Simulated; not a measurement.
**Bk²⁺ in [Rn] 5f9: an all-electron calculation**

Aim: the levels, the sizes of the orbitals and the parts of the energy of the berkelium ion Bk2+.

Method: Dirac Kohn-Sham, PBE, spin-unpolarised, spherical densities, finite nucleus; open shells fill j = l - 1/2 first. Code: a radial shooting solver on a logarithmic mesh, Libxc functionals.

## (1) What is computed

```
element            : berkelium (Z = 97)
charge             : +2
electrons          : 95
configuration      : [Rn] 5f9
nuclear rms radius : 5.8153 fm
```

In the logs a row gives level, spin channel, occupation and eigenvalue; Etot, Ekin, Encl (electron-nucleus), Eh (Hartree) and Exc are energies, all in hartree; err is the last residual, it the number of iterations.

## (2) The run

Input:

```text
Z 97
configuration [Rn] 5f9
relativity Dirac
functional pbe,pbe
spin unpolarised
j_filling energy
nucleus finite rms 5.8153 fm
c 137.035999084
```

The program printed:

```text
1s1/2   1   2.0000       -4840.33621973
2s1/2   1   2.0000        -923.04538183
2p1/2   1   2.0000        -892.92644747
2p3/2   1   4.0000        -709.32280076
3s1/2   1   2.0000        -237.25526226
3p1/2   1   2.0000        -223.23787472
3p3/2   1   4.0000        -180.34835074
3d3/2   1   4.0000        -158.10916707
3d5/2   1   6.0000        -149.68055804
4s1/2   1   2.0000         -62.61399298
4p1/2   1   2.0000         -56.13659604
4p3/2   1   4.0000         -44.65860123
4d3/2   1   4.0000         -34.35906868
4d5/2   1   6.0000         -32.28849430
4f5/2   1   6.0000         -18.72297272
4f7/2   1   8.0000         -18.15967528
5s1/2   1   2.0000         -14.55861347
5p1/2   1   2.0000         -11.93387928
5p3/2   1   4.0000          -9.05044818
5d3/2   1   4.0000          -5.19540185
5d5/2   1   6.0000          -4.76658656
5f5/2   1   6.0000          -0.66257217
5f7/2   1   3.0000          -0.60898193
6s1/2   1   2.0000          -2.49468694
6p1/2   1   2.0000          -1.72752017
6p3/2   1   4.0000          -1.28144919
Etot -32198.510149311034
Ekin 40598.1526978342
Encl -84144.40741891996
Eh 11876.199891472887
Exc -528.4553196981617
err 4.5161084800391206e-09
it 15
```

## (3) Orbitals and density

From the orbitals of this run (lengths in bohr):

| level | occupation | energy (eV) | <r> | outermost maximum (interpolated) | 90 % within | nodes |
| --- | --- | --- | --- | --- | --- | --- |
| 1s1/2 | 2 | -131712 | 0.01261 | 0.00736 | 0.0235 | 0 |
| 2s1/2 | 2 | -25117 | 0.05203 | 0.0447 | 0.0827 | 1 |
| 2p1/2 | 2 | -24298 | 0.04177 | 0.0314 | 0.0712 | 0 |
| 2p3/2 | 4 | -19301.7 | 0.05270 | 0.0410 | 0.0857 | 0 |
| 3s1/2 | 2 | -6456.0 | 0.1358 | 0.127 | 0.201 | 2 |
| 3p1/2 | 2 | -6074.6 | 0.1271 | 0.117 | 0.193 | 1 |
| 3p3/2 | 4 | -4907.5 | 0.1467 | 0.136 | 0.220 | 1 |
| 3d3/2 | 4 | -4302.4 | 0.1260 | 0.104 | 0.196 | 0 |
| 3d5/2 | 6 | -4073.0 | 0.1317 | 0.109 | 0.203 | 0 |
| 4s1/2 | 2 | -1703.8 | 0.2937 | 0.281 | 0.421 | 3 |
| 4p1/2 | 2 | -1527.6 | 0.2909 | 0.276 | 0.422 | 2 |
| 4p3/2 | 4 | -1215.2 | 0.3287 | 0.312 | 0.474 | 2 |
| 4d3/2 | 4 | -934.96 | 0.3234 | 0.299 | 0.478 | 1 |
| 4d5/2 | 6 | -878.61 | 0.3344 | 0.309 | 0.494 | 1 |
| 4f5/2 | 6 | -509.48 | 0.3190 | 0.260 | 0.491 | 0 |
| 4f7/2 | 8 | -494.15 | 0.3243 | 0.264 | 0.499 | 0 |
| 5s1/2 | 2 | -396.16 | 0.6022 | 0.576 | 0.849 | 4 |
| 5p1/2 | 2 | -324.74 | 0.6221 | 0.589 | 0.884 | 3 |
| 5p3/2 | 4 | -246.28 | 0.7024 | 0.662 | 0.999 | 3 |
| 5d3/2 | 4 | -141.37 | 0.7747 | 0.705 | 1.13 | 2 |
| 5d5/2 | 6 | -129.71 | 0.8027 | 0.729 | 1.17 | 2 |
| 6s1/2 | 2 | -67.884 | 1.334 | 1.22 | 1.90 | 5 |
| 6p1/2 | 2 | -47.008 | 1.489 | 1.32 | 2.15 | 4 |
| 6p3/2 | 4 | -34.870 | 1.750 | 1.53 | 2.54 | 4 |
| 5f5/2 | 6 | -18.030 | 1.210 | 0.891 | 1.97 | 1 |
| 5f7/2 | 3 | -16.571 | 1.255 | 0.910 | 2.05 | 1 |

Radial density 4πr²ρ:

| r (bohr) | 4πr²ρ (e/bohr) |
| --- | --- |
| 0.000516 | 12.96 |
| 0.000801 | 23.20 |
| 0.00125 | 40.35 |
| 0.00195 | 65.94 |
| 0.00302 | 99.84 |
| 0.00473 | 135.4 |
| 0.00734 | 154.9 |
| 0.0114 | 146.6 |
| 0.0178 | 135.6 |
| 0.0277 | 167.6 |
| 0.0430 | 187.8 |
| 0.0673 | 154.5 |
| 0.105 | 186.2 |
| 0.162 | 133.0 |
| 0.254 | 137.1 |
| 0.395 | 78.48 |
| 0.613 | 46.30 |
| 0.959 | 26.41 |
| 1.49 | 11.81 |
| 2.31 | 2.792 |
| 3.62 | 0.1729 |

Radial Coulomb (F) and exchange (G) integrals, eV:

| integral | shells | value |
| --- | --- | --- |
| F0 | 5f7/2, 5f7/2 | 19.940 |
| F2 | 5f7/2, 5f7/2 | 9.678 |
| F4 | 5f7/2, 5f7/2 | 6.249 |
| F6 | 5f7/2, 5f7/2 | 4.564 |
| F0 | 5f7/2, 5f5/2 | 20.279 |
| F2 | 5f7/2, 5f5/2 | 9.861 |
| F4 | 5f7/2, 5f5/2 | 6.374 |
| F6 | 5f7/2, 5f5/2 | 4.657 |
| G0 | 5f7/2, 5f5/2 | 20.222 |
| G2 | 5f7/2, 5f5/2 | 9.847 |

X-ray form factor f at sin θ/λ (1/Å): 0.05: 94.01, 0.15: 87.21, 0.25: 77.72, 0.4: 65.00, 0.6: 52.96, 1: 37.89, 1.5: 26.64.

## (4) Summary of results

| quantity | value |
| --- | --- |
| total energy | -32198.5101 hartree |
| exchange-correlation share of it | 1.64 % |
| −T/E | 1.2609 |
| highest occupied level | 5f7/2, -16.571 eV |
| most extended occupied level | 6p3/2, <r> = 1.75 bohr |
| radius at density 0.001 e/bohr³ | 3.64 bohr |
| maxima of the radial density | 4 |
| ionisation energy, NIST | 21.6 (semi-emp.) eV |

The radial density shows 4 maxima for 6 occupied principal shells; where shells overlap, one shows as a shoulder or not at all. −T/E is 1.261: with relativity the kinetic term as defined here no longer equals −E. Minus the highest eigenvalue, 16.571 eV, is 77 % of the tabulated ionisation energy (21.6 eV); the potential of a semilocal functional falls off too fast, so its top eigenvalue is too shallow. Spin polarisation and multiplet splitting are left out.

The run behind this took 0.27 s on one thread (processor not recorded).
